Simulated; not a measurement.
# Zn: a closer look at a trial structure, part 2 of 3

The task, for Zn: compute bands, density of states and charges and measure the bulk modulus from energies at several volumes.

DFT PBE, scalar-relativistic, plane waves, PAW.

### Step 5. Changed: dr2_threshold 1.0e-06, accuracy low

The input, input.yaml:

```yaml
crystal:
  lattice:
    - [-1.7001190405, 1.7001190405, 1.2996314066]
    - [1.7001190405, -1.7001190405, 1.2996314066]
    - [1.7001190405, 1.7001190405, -1.2996314066]
  atoms:
    - { symbol: Zn, position: [0.5, 0.5, 0.0] }
basis:
  ecutwfc: 420
kpoints:
  mp_grid: { grid: [26, 26, 26] }
hamiltonian:
  xc: pbe
scf:
  occupations: { method: gaussian, width: 0.1 }
  convergence: { dr2_threshold: 1.0e-06 }
output:
  forces: true
  eigenvalues: true
  stress: true
accuracy: low
```

On the command line:

```bash
> dft run input.yaml --threads 1 --pin off --max-ram 2560MiB --backend cpu --events-out ev --progress --plain --runs-dir out
```

Log, cut to the lines that bear on the results:

```text
Warning: scf.convergence.dr2_threshold = 1e-6 eV is looser than this run's default, which is 1e-7 eV or tighter. The error in the forces grows as the threshold's square root, so leave the key out unless less accurate forces are enough
Warning: output.stress: scf.convergence.dr2_threshold = 1e-6 eV is looser than the 1e-10 eV advised for a printed stress (1e-10 eV for each atom of the cell: 1). What an SCF threshold leaves in a stress goes as its square root, and in the free energy as the threshold itself, and one [...]
Warning: RAYON_NUM_THREADS=1 ignored (pool sized by the plan → 1); use --threads N
[...]
Pseudopotentials: kind: paw
[...]
SCF converged after 6 iterations
Free energy (F): -3319.009903 eV
[...]
E sigma→0 (E₀):  -3319.009376 eV
Entropy (-TS):   -0.001054 eV (-1.054 meV/atom)
Fermi energy:    11.130788 eV
[...]
--- Forces (eV/Å), atoms counted from 1 ---
  atom   1  Zn     0.00000000    -0.00000000    -0.00000000
[...]
--- Stress (GPa, compression-positive) ---
        2.174508       0.000000      -0.000000
        0.000000       2.174508      -0.000000
        0.000000       0.000000       2.148393
  P = ⅓ Tr σ = 2.1658 GPa (21.658 kbar)
--- Band table (eV; the first three rows and the last of 1330) ---
  k-point 0: bands = ["0.7324", "3.1821", "3.5107", "3.7735", "3.7735", "4.1085", "26.1421", "26.1421", "28.9133", "30.6594"]
[...]
```

It took 42 s on 1 thread of Intel Xeon at 2.50GHz (Skylake/Cascade Lake), shared host; peak memory 0.52 GiB.

| run | ending | energy change | pressure (GPa) | gap (eV) | force (eV/Å) | cycles | time |
| --- | --- | --- | --- | --- | --- | --- | --- |
| step 4 | converged | 0 | 2.2 | 0.00 | 0.00 | - | 2.2 min |
| variant | converged | 0.0 meV/atom | 2.2 | 0.00 | 0.00 | 6 | 42 s |

With the changed convergence setting the energy agrees within 0.5 meV/atom.

### Step 6. Point at V/V0 = 1.03

The input, input.yaml:

```yaml
crystal:
  lattice:
    - [-1.7388088176, 1.7388088176, 1.3192912533]
    - [1.7388088176, -1.7388088176, 1.3192912533]
    - [1.7388088176, 1.7388088176, -1.3192912533]
  atoms:
    - { symbol: Zn, position: [0.5, 0.5, 0.0] }
basis:
  ecutwfc: 420
kpoints:
  mp_grid: { grid: [26, 26, 26] }
hamiltonian:
  xc: pbe
scf:
  occupations: { method: gaussian, width: 0.1 }
output:
  forces: true
  stress: true
  eigenvalues: true
relax:
  adjacent_minimum: "off"
  f_tol: 0.01
  max_steps: 30
  cell: { stress_tol: 0.1, fix: [volume] }
```

On the command line:

```bash
> dft run input.yaml --threads 1 --pin off --max-ram 2560MiB --backend cpu --events-out ev --progress --plain --runs-dir out
```

Log, cut to the lines that bear on the results:

```text
[...]
relax step   4: F+E_penalty+E_count = -3319.01037160 eV  Δ(F+E_penalty+E_count) = -1.137e-5 eV  max|allowed force component| = 0.000e0 eV/Å  Δτ_max = 0.0000 Å  P = -1.729 GPa  Ω = 15.955 Å³  fix = [volume]  reactions: volume -1.729 GPa  stress off target by 1.30e-2 GPa on what of the cell [...]
SCF converged after 4 iterations
Free energy (F): -3319.010372 eV
[...]
E sigma→0 (E₀):  -3319.009674 eV
[...]
--- Relaxed structure (3 steps of the walk, 3 accepted, 1 SCFs on fresh bases) ---
  F+E_penalty+E_count = -3319.01037160 eV   max|allowed force component| = 0.000e0 eV/Å   (the final SCF, on the basis selected at the relaxed cell)
  cell:  # Å, volume = 15.9553 Å³
    - [-1.7440676467303666, 1.7440676467303666, 1.3113472180595382]
    - [1.7440676467303666, -1.7440676467303666, 1.3113472180595382]
    - [1.7440676467303666, 1.7440676467303666, -1.3113472180595382]
  atoms:
    - { symbol: Zn, position: [0.5, 0.5, -2.025432494856421e-34] }
```

It took 2.4 min on 1 thread of Intel Xeon at 2.50GHz (Skylake/Cascade Lake), shared host; peak memory 0.58 GiB.

### Step 7. Changing settings: occupations.width 0.001, scf.algorithm direct_min

The input, input.yaml:

```yaml
crystal:
  lattice:
    - [-1.7440676467, 1.7440676467, 1.3113472181]
    - [1.7440676467, -1.7440676467, 1.3113472181]
    - [1.7440676467, 1.7440676467, -1.3113472181]
  atoms:
    - { symbol: Zn, position: [0.5, 0.5, 0.0] }
basis:
  ecutwfc: 420
kpoints:
  mp_grid: { grid: [26, 26, 26] }
hamiltonian:
  xc: pbe
scf:
  occupations: { method: gaussian, width: 0.001 }
  algorithm: direct_min
output:
  forces: true
  eigenvalues: true
  stress: true
```

On the command line:

```bash
> dft run input.yaml --threads 1 --pin off --max-ram 2560MiB --backend cpu --events-out ev --progress --plain --runs-dir out
```

Log, cut to the lines that bear on the results:

```text
Warning: RAYON_NUM_THREADS=1 ignored (pool sized by the plan → 1); use --threads N
[...]
Pseudopotentials: kind: paw
Pseudopotential: Zn, paw, valence charge 12, recommended cutoff 420 eV (normal), Zn.paw
Functional definition: PBE
[...]
Crystal: 1 atoms, lattice volume = 15.955 Å³
Basis set: ecut = 420 eV, 325 PW (Γ), exchange–correlation on 40×40×40 points (8 copies of the dense FFT grid, shifted against one another)
[...]
Fermi energy:    10.210773 eV
[...]
--- Forces (eV/Å), atoms counted from 1 ---
  atom   1  Zn     0.00000000     0.00000000     0.00000000
[...]
--- Stress (GPa, compression-positive) ---
       -1.662082       0.000000       0.000000
        0.000000      -1.662082       0.000000
        0.000000       0.000000      -1.797927
  P = ⅓ Tr σ = -1.7074 GPa (-17.074 kbar)
--- Band table (eV; the first three rows and the last of 1330) ---
  k-point 0: bands = ["0.3114", "2.4627", "2.7297", "3.0280", "3.0280", "3.3017", "24.4061", "24.4061", "27.1789", "28.8610"]
[...]
```

It took 50 s on 1 thread of Intel Xeon at 2.50GHz (Skylake/Cascade Lake), shared host; peak memory 0.78 GiB.

| run | ending | energy change | pressure (GPa) | gap (eV) | force (eV/Å) | cycles | time |
| --- | --- | --- | --- | --- | --- | --- | --- |
| step 6 | converged | 0 | -1.7 | 0.00 | 0.00 | - | 2.4 min |
| variant | converged | +0.1 meV/atom (σ→0) | -1.7 | 0.00 | 0.00 | 4 | 50 s |

Changing the smearing and solver leaves the energy as it was (+0.1 meV/atom).

### Step 8. The cell scaled to 0.94 of its volume

input.yaml: that of step 6 with these lines changed.

```diff
@@ -2,5 +2,5 @@
   lattice:
-    - [-1.7388088176, 1.7388088176, 1.3192912533]
-    - [1.7388088176, -1.7388088176, 1.3192912533]
-    - [1.7388088176, 1.7388088176, -1.3192912533]
+    - [-1.6824081792, 1.6824081792, 1.2860925948]
+    - [1.6824081792, -1.6824081792, 1.2860925948]
+    - [1.6824081792, 1.6824081792, -1.2860925948]
   atoms:
```

On the command line:

```bash
> dft run input.yaml --threads 1 --pin off --max-ram 2560MiB --backend cpu --events-out ev --progress --plain --runs-dir out
```

Log:

```text
Warning: RAYON_NUM_THREADS=1 ignored (pool sized by the plan → 1); use --threads N
Engine: dft, x86_64-unknown-linux-gnu
Pseudopotentials: kind: paw
Pseudopotential: Zn, paw, valence charge 12, recommended cutoff 420 eV (normal), Zn.paw
Functional definition: PBE
  parameter kappa = 0.804
  parameter beta = 0.06672455060314922
  exchange = pbe_x(kappa = kappa, mu = beta*pi^2/3)
  correlation = pbe_c(beta = beta)
Crystal: 1 atoms, lattice volume = 14.561 Å³
Basis set: ecut = 420 eV, 289 PW (Γ), exchange–correlation on 40×40×40 points (8 copies of the dense FFT grid, shifted against one another)
Bands: 10, of which v1, the nominal top of the filled ones, is band 6 counted from 1 (5 counted from 0)
Symmetry: 16 space group operations
Space group: I4/mmm (ITA 139), of the structure as read, at distance tolerance 2.4e-5 Å
k-points: 1330 of 17576
Non-local potential: Zn, projectors of the file, l = 0: 2, l = 1: 2, l = 2: 3, l = 3: 1
PAW form: soft (Blöchl's): semilocal exchange-correlation on the pseudo side does not see the compensation charge
PAW one-centre angular grid: Zn, 590 points (default); XC on 64 Gauss nodes
Initial density: superposition of atomic densities (neutral atoms: chi_scale 0, normalization atom), corrected by the library's trained network
Initial wavefunctions: pseudopotential atomic-orbital guess
Functional: x = pbe(κ = 0.804, μ = 0.2195149727645171), c = pbe(β = 0.06672455060314922)
SCF iter   1: F=—  HF=-3318.999836 eV  |F-HF|=—  |Δ(HF+E_count)|=         —  Δρ=2.13e-3  dr2=4.10e-4  ethr=1.77e-3  ⟨swp⟩=4.9  Hψ=85835  notcnv=0
preconditioner: auto → none  [metal: Δε(μ)=0.023 eV  Ē_g=17.644 eV  σ=0.100 eV  W_gap=0.13  n_scr=4 (ndim 8)  ℏωp=33.7 eV  f_vac=0.000  D(μ)=0.20/eV (n_scr^D=0)  sad-step TF]
SCF iter   2: F=—  HF=-3318.999744 eV  |F-HF|=—  |Δ(HF+E_count)|=   9.16e-5  Δρ=1.07e-3  dr2=1.15e-4  ethr=3.42e-6  ⟨swp⟩=2.2  Hψ=31450  notcnv=0
SCF iter   3: F=—  HF=-3318.999695 eV  |F-HF|=—  |Δ(HF+E_count)|=   4.95e-5  Δρ=4.43e-4  dr2=2.29e-5  ethr=9.59e-7  ⟨swp⟩=2.0  Hψ=20270  notcnv=0
SCF iter   4: F=—  HF=-3318.999698 eV  |F-HF|=—  |Δ(HF+E_count)|=   2.96e-6  Δρ=1.69e-4  dr2=2.53e-6  ethr=1.91e-7  ⟨swp⟩=1.9  Hψ=17851  notcnv=0
iter 5 did not close the SCF: its close was put off for the readings that it lacked (scf_convergence_deferred on its scf_iter line)
SCF iter   5: F=-3318.999697 eV  HF=-3318.999697 eV  |F-HF|=8.03e-8  |Δ(HF+E_count)|=   5.21e-7  Δρ=2.82e-5  dr2=7.78e-8  ethr=2.11e-8  ⟨swp⟩=2.6  Hψ=21604  notcnv=0
SCF iter   6: F=-3318.999697 eV  HF=-3318.999697 eV  |F-HF|=1.82e-8  |Δ(HF+E_count)|=   1.02e-8  Δρ=1.47e-5  dr2=1.70e-8  ethr=6.48e-10  ⟨swp⟩=3.0  Hψ=53626  notcnv=0
SCF 1 converged in 6 iterations: F = -3318.999697 eV  dr2 = 1.70e-8
relax step   1: F+E_penalty+E_count = -3318.99969710 eV  Δ(F+E_penalty+E_count) = +0.000e0 eV  max|allowed force component| = 0.000e0 eV/Å  Δτ_max = 0.0000 Å  P = +4.958 GPa  Ω = 14.561 Å³  fix = [volume]  reactions: volume +4.958 GPa  (6 SCF iters, dr2 threshold 1.00e-7 eV, accepted)
Initial density: handed on by an earlier stage of this run
Initial wavefunctions: those handed on with the density
iter 1 solved again at ethr=1.04e-8 eV; its pass at ethr=3.10e-3 eV (dr2=1.24e-6 eV) is discarded
SCF iter   1: F=—  HF=-3318.999874 eV  |F-HF|=—  |Δ(HF+E_count)|=         —  Δρ=1.27e-4  dr2=1.50e-6  ethr=1.04e-8  ⟨swp⟩=3.2  Hψ=126163  notcnv=0
preconditioner: auto → none  [metal: Δε(μ)=0.009 eV  Ē_g=17.636 eV  σ=0.100 eV  W_gap=0.05  n_scr=0 (ndim 8)  ℏωp=33.7 eV  f_vac=0.000  D(μ)=0.20/eV (n_scr^D=0)]
SCF iter   2: F=—  HF=-3318.999875 eV  |F-HF|=—  |Δ(HF+E_count)|=   1.23e-6  Δρ=4.61e-5  dr2=2.65e-7  ethr=1.04e-8  ⟨swp⟩=2.0  Hψ=19920  notcnv=0
SCF iter   3: F=—  HF=-3318.999875 eV  |F-HF|=—  |Δ(HF+E_count)|=   5.46e-8  Δρ=4.98e-5  dr2=1.79e-7  ethr=8.33e-10  ⟨swp⟩=5.8  Hψ=73293  notcnv=0
SCF iter   4: F=-3318.999875 eV  HF=-3318.999875 eV  |F-HF|=6.14e-11  |Δ(HF+E_count)|=   7.94e-8  Δρ=2.90e-6  dr2=5.96e-10  ethr=8.33e-10  ⟨swp⟩=3.0  Hψ=53790  notcnv=0
SCF 2 converged in 4 iterations: F = -3318.999875 eV  dr2 = 5.96e-10
relax step   2: F+E_penalty+E_count = -3318.99987533 eV  Δ(F+E_penalty+E_count) = -1.782e-4 eV  max|allowed force component| = 0.000e0 eV/Å  Δτ_max = 0.0000 Å  P = +4.867 GPa  Ω = 14.561 Å³  energy of the carried Pulay correction = +6.774e-7 eV  fix = [volume]  reactions: volume +4.867 GPa  (4 SCF iters, dr2 threshold 1.00e-7 eV, accepted)
iter 1 solved again at ethr=5.87e-9 eV; its pass at ethr=3.10e-3 eV (dr2=7.04e-7 eV) is discarded
SCF iter   1: F=—  HF=-3318.999913 eV  |F-HF|=—  |Δ(HF+E_count)|=         —  Δρ=9.72e-5  dr2=8.12e-7  ethr=5.87e-9  ⟨swp⟩=3.2  Hψ=126138  notcnv=0
preconditioner: auto → none  [metal: Δε(μ)=0.011 eV  Ē_g=17.635 eV  σ=0.100 eV  W_gap=0.06  n_scr=0 (ndim 8)  ℏωp=33.7 eV  f_vac=0.000  D(μ)=0.20/eV (n_scr^D=0)]
SCF iter   2: F=—  HF=-3318.999914 eV  |F-HF|=—  |Δ(HF+E_count)|=   1.35e-6  Δρ=3.29e-5  dr2=1.35e-7  ethr=5.87e-9  ⟨swp⟩=2.1  Hψ=20420  notcnv=0
SCF iter   3: F=-3318.999914 eV  HF=-3318.999914 eV  |F-HF|=1.13e-7  |Δ(HF+E_count)|=   1.99e-8  Δρ=3.61e-5  dr2=9.11e-8  ethr=8.33e-10  ⟨swp⟩=5.6  Hψ=71271  notcnv=0
SCF 3 converged in 3 iterations: F = -3318.999914 eV  dr2 = 9.11e-8
relax step   3: F+E_penalty+E_count = -3318.99991403 eV  Δ(F+E_penalty+E_count) = -3.870e-5 eV  max|allowed force component| = 0.000e0 eV/Å  Δτ_max = 0.0000 Å  P = +4.806 GPa  Ω = 14.561 Å³  energy of the carried Pulay correction = +1.157e-6 eV  fix = [volume]  reactions: volume +4.806 GPa  (3 SCF iters, dr2 threshold 1.00e-7 eV, accepted)
Initial wavefunctions: pseudopotential atomic-orbital guess (no wavefunctions were taken with the density)
iter 1 solved again at ethr=3.01e-7 eV; its pass at ethr=3.10e-3 eV (dr2=3.62e-5 eV) is discarded
SCF iter   1: F=—  HF=-3318.999913 eV  |F-HF|=—  |Δ(HF+E_count)|=         —  Δρ=3.72e-5  dr2=9.19e-8  ethr=3.01e-7  ⟨swp⟩=2.6  Hψ=120926  notcnv=0
SCF iter   2: F=—  HF=-3318.999914 eV  |F-HF|=—  |Δ(HF+E_count)|=   1.28e-6  Δρ=1.56e-5  dr2=2.18e-8  ethr=7.66e-10  ⟨swp⟩=2.0  Hψ=21322  notcnv=0
SCF iter   3: F=—  HF=-3318.999914 eV  |F-HF|=—  |Δ(HF+E_count)|=   1.27e-8  Δρ=6.57e-6  dr2=2.50e-9  ethr=1.82e-10  ⟨swp⟩=2.0  Hψ=20648  notcnv=0
SCF iter   4: F=-3318.999914 eV  HF=-3318.999914 eV  |F-HF|=4.09e-12  |Δ(HF+E_count)|=  5.64e-10  Δρ=3.20e-7  dr2=5.03e-12  ethr=1.00e-12  ⟨swp⟩=4.0  Hψ=54588  notcnv=0
SCF 4 converged in 4 iterations: F = -3318.999914 eV  dr2 = 5.03e-12
relax step   4: F+E_penalty+E_count = -3318.99991430 eV  Δ(F+E_penalty+E_count) = -2.729e-7 eV  max|allowed force component| = 0.000e0 eV/Å  Δτ_max = 0.0000 Å  P = +4.803 GPa  Ω = 14.561 Å³  fix = [volume]  reactions: volume +4.803 GPa  stress off target by 1.46e-2 GPa on what of the cell is left free  SCF on the basis re-selected at this cell (its energy is not comparable with the rows above)  (4 SCF iters)
basis re-selected at this cell: Δ(F+E_penalty+E_count) = -2.729e-7 eV, ΔP = -0.003 GPa vs the last step (what re-selecting the basis moved, of the pressure what is left beyond the Pulay correction that the steps carried, after the strain that the cell walked since its last selection, with what the two solves' SCF thresholds leave and, on support functions, any second-order correction that the steps lacked; it is no measure of the basis error at this ecutwfc). This SCF's stress stands 1.46e-2 GPa from its target on what of the cell is left free (relax.cell.stress_tol is 1.00e-1 GPa) and its largest allowed force component is 0.00e0 eV/Å (relax.f_tol is 1.00e-2 eV/Å): within both
SCF converged after 4 iterations
Free energy (F): -3318.999914 eV
Harris-Foulkes:  -3318.999914 eV  (|F-HF|=4.09e-12)
Internal energy: -3318.998908 eV  (E = F + TS)
E sigma→0 (E₀):  -3318.999411 eV
Entropy (-TS):   -0.001006 eV (-1.006 meV/atom)
Fermi energy:    11.637573 eV
--- Per-component energies (eV) ---
  E_band       = 55.412903
  E_kinetic    = 131.515984
  E_local      = -1509.940551  (includes V_loc(G=0)·N_el)
  E_nonlocal   = 610.062697
  E_hartree    = 633.801767
  E_xc         = -138.139801
  E_vxc        = -53.178440  (∫ρ·V_xc dr)
  E_paw        = -1824.180362  (= ΣΔE_a)
  E_vpaw       = -390.649976  (= ΣTr[D̂ρ^β])
  E_aug_tail   = -0.000324  (compensation charges beyond the density's cutoff)
  E_ewald      = -1222.118319
  E_smearing   = -0.001006  (= −TS)
  E_closure    = 0.000000  (closes the sum)
  Σ components = -3318.999914   (vs F -3318.999914, Δ=0.00e0)
--- Forces (eV/Å), atoms counted from 1 ---
  atom   1  Zn     0.00000000     0.00000000     0.00000000
  max |Σ_I F_I| component: 2.47e-31 eV/Å
--- Stress (GPa, compression-positive) ---
        4.795323       0.000000      -0.000000
        0.000000       4.795323      -0.000000
        0.000000       0.000000       4.817284
  P = ⅓ Tr σ = 4.8026 GPa (48.026 kbar)
--- Band table (eV; the first three rows and the last of 1330) ---
  k-point 0: bands = ["0.9642", "3.5716", "3.9306", "4.1813", "4.1813", "4.5479", "27.0463", "27.0463", "29.8275", "31.6006"]
  k-point 1: bands = ["1.0044", "3.5759", "3.9277", "4.1794", "4.1892", "4.5442", "26.1959", "27.0943", "30.2764", "32.0621"]
  k-point 2: bands = ["1.1241", "3.5892", "3.9194", "4.1736", "4.2124", "4.5334", "24.6299", "27.2376", "30.6364", "33.4397"]
  k-point 1329: bands = ["3.1191", "3.2382", "4.6955", "4.6955", "4.7643", "13.5890", "13.5890", "16.5460", "18.5828", "22.8132"]
--- Relaxed structure (3 steps of the walk, 3 accepted, 1 SCFs on fresh bases) ---
  F+E_penalty+E_count = -3318.99991430 eV   max|allowed force component| = 0.000e0 eV/Å   (the final SCF, on the basis selected at the relaxed cell)
  cell:  # Å, volume = 14.5611 Å³
    - [-1.6788502007350312, 1.6788502007350312, 1.2915495898122806]
    - [1.6788502007350312, -1.6788502007350312, 1.2915495898122806]
    - [1.6788502007350312, 1.6788502007350312, -1.2915495898122806]
  atoms:
    - { symbol: Zn, position: [0.5, 0.5, 8.496335527679222e-35] }
```

It took 2 min on 1 thread of Intel Xeon at 2.50GHz (Skylake/Cascade Lake), shared host; peak memory 0.55 GiB.

The steps of the relaxation:

| step | E - E(step 1) (eV/cell) | largest force component (eV/Å) | pressure (GPa) | volume (Å³) |
| --- | --- | --- | --- | --- |
| 1 | 0.0000 | 0.0000 | 4.96 | 14.56 |
| 2 | -0.0002 | 0.0000 | 4.87 | 14.56 |
| 3 | -0.0002 | 0.0000 | 4.81 | 14.56 |
| 4 | -0.0002 | 0.0000 | 4.80 | 14.56 |

Step 1 is the start. Step 4 repeats the geometry before it on a plane-wave basis chosen anew for that cell, so its energy need not be comparable with the rows above.

Lengths and angles in the start's conventional setting:

|  | before | after | change |
| --- | --- | --- | --- |
| a (Å) | 3.365 | 3.358 | -0.2 % |
| b (Å) | 3.365 | 3.358 | -0.2 % |
| c (Å) | 2.572 | 2.583 | +0.4 % |
| volume (Å³/atom) | 14.56 | 14.56 | 0.0 % |
| shortest distance (Å) | 2.572 | 2.583 | +0.4 % |
| space group (0.01 Å) | I4/mmm | I4/mmm | same |

Forces and stress were held to the start's 16 operations: a distortion of lower symmetry was not tested.

### Step 9. A run with other settings

The input, input.yaml:

```yaml
crystal:
  lattice:
    - [-3.17256704, 3.17256704, 2.44067497]
    - [3.17256704, -3.17256704, 2.44067497]
    - [3.17256704, 3.17256704, -2.44067497]
  atoms:
    - { symbol: Zn, position: [0.5, 0.5, 0.0] }
basis:
  ecutwfc: 420
kpoints:
  mp_grid: { grid: [26, 26, 26] }
hamiltonian:
  xc: pbe
scf:
  occupations: { method: gaussian, width: 0.1 }
  max_iter: 80
output:
  forces: true
  eigenvalues: true
  stress: true
```

On the command line:

```bash
> dft run input.yaml --threads 1 --pin off --max-ram 2560MiB --backend cpu --events-out ev --progress --plain --runs-dir out
```

Log, cut to the lines that bear on the results:

```text
Warning: RAYON_NUM_THREADS=1 ignored (pool sized by the plan → 1); use --threads N
[...]
Pseudopotentials: kind: paw
Pseudopotential: Zn, paw, valence charge 12, recommended cutoff 420 eV (normal), Zn.paw
Functional definition: PBE
[...]
Crystal: 1 atoms, lattice volume = 98.263 Å³
Basis set: ecut = 420 eV, 1953 PW (Γ), exchange–correlation on 72×72×72 points (8 copies of the dense FFT grid, shifted against one another)
[...]
Fermi energy:    -1.686766 eV
[...]
--- Forces (eV/Å), atoms counted from 1 ---
  atom   1  Zn     0.00000000     0.00000000     0.00000000
[...]
--- Stress (GPa, compression-positive) ---
       -0.115641       0.000000       0.000000
        0.000000      -0.115641       0.000000
       -0.000000      -0.000000      -0.157050
  P = ⅓ Tr σ = -0.1294 GPa (-1.294 kbar)
--- Band table (eV; the first three rows and the last of 1330) ---
  k-point 0: bands = ["-7.7912", "-7.7881", "-7.7850", "-7.7850", "-7.7815", "-4.3381", "2.8834", "2.8834", "3.5576", "3.9201"]
[...]
```

It took 1.9 min on 1 thread of Intel Xeon at 2.50GHz (Skylake/Cascade Lake), shared host; peak memory 1.4 GiB.

### Step 10. A look at that input

The run converged and reported no error. Convergence says nothing about whether the input makes sense.

Lengths in bohr were typed where ångström are read, so every distance is 1.89 times too long and the bonds are broken. The shortest distance in the input is 4.88 Å.

Remedy: convert the lengths to the unit that the input reads.

| run | ending | energy change | pressure (GPa) | gap (eV) | force (eV/Å) | cycles | time |
| --- | --- | --- | --- | --- | --- | --- | --- |
| step 8 | converged | 0 | 4.8 | 0.00 | 0.00 | - | 2 min |
| altered | converged | +1.04 eV/atom | -0.1 | 3.12 | 0.00 | 6 | 1.9 min |

Changing the structure moves the energy by +1.04 eV/atom, and the pressure goes from 4.8 to -0.1 GPa and a gap of 3.12 eV opens on the mesh.

### Step 11. The cell scaled to 1.06 of its volume

input.yaml: that of step 8 with these lines changed.

```diff
@@ -2,5 +2,5 @@
   lattice:
-    - [-1.6824081792, 1.6824081792, 1.2860925948]
-    - [1.6824081792, -1.6824081792, 1.2860925948]
-    - [1.6824081792, 1.6824081792, -1.2860925948]
+    - [-1.7608385568, 1.7608385568, 1.3239570995]
+    - [1.7608385568, -1.7608385568, 1.3239570995]
+    - [1.7608385568, 1.7608385568, -1.3239570995]
   atoms:
```

On the command line:

```bash
> dft run input.yaml --threads 1 --pin off --max-ram 2560MiB --backend cpu --events-out ev --progress --plain --runs-dir out
```

Log, cut to the lines that bear on the results:

```text
[...]
relax step   4: F+E_penalty+E_count = -3319.00318773 eV  Δ(F+E_penalty+E_count) = -6.328e-6 eV  max|allowed force component| = 0.000e0 eV/Å  Δτ_max = 0.0000 Å  P = -3.171 GPa  Ω = 16.420 Å³  fix = [volume]  reactions: volume -3.171 GPa  stress off target by 9.79e-3 GPa on what of the cell [...]
SCF converged after 4 iterations
Free energy (F): -3319.003188 eV
[...]
E sigma→0 (E₀):  -3319.002444 eV
[...]
--- Relaxed structure (3 steps of the walk, 3 accepted, 1 SCFs on fresh bases) ---
  F+E_penalty+E_count = -3319.00318773 eV   max|allowed force component| = 0.000e0 eV/Å   (the final SCF, on the basis selected at the relaxed cell)
  cell:  # Å, volume = 16.4200 Å³
    - [-1.7658993412813682, 1.7658993412813682, 1.3163794755110296]
    - [1.7658993412813682, -1.7658993412813682, 1.3163794755110296]
    - [1.7658993412813682, 1.7658993412813682, -1.3163794755110296]
  atoms:
    - { symbol: Zn, position: [0.5, 0.5, 2.8404956636218126e-34] }
```

It took 2.4 min on 1 thread of Intel Xeon at 2.50GHz (Skylake/Cascade Lake), shared host; peak memory 0.59 GiB.

(Part 2 of 3 ends here.)
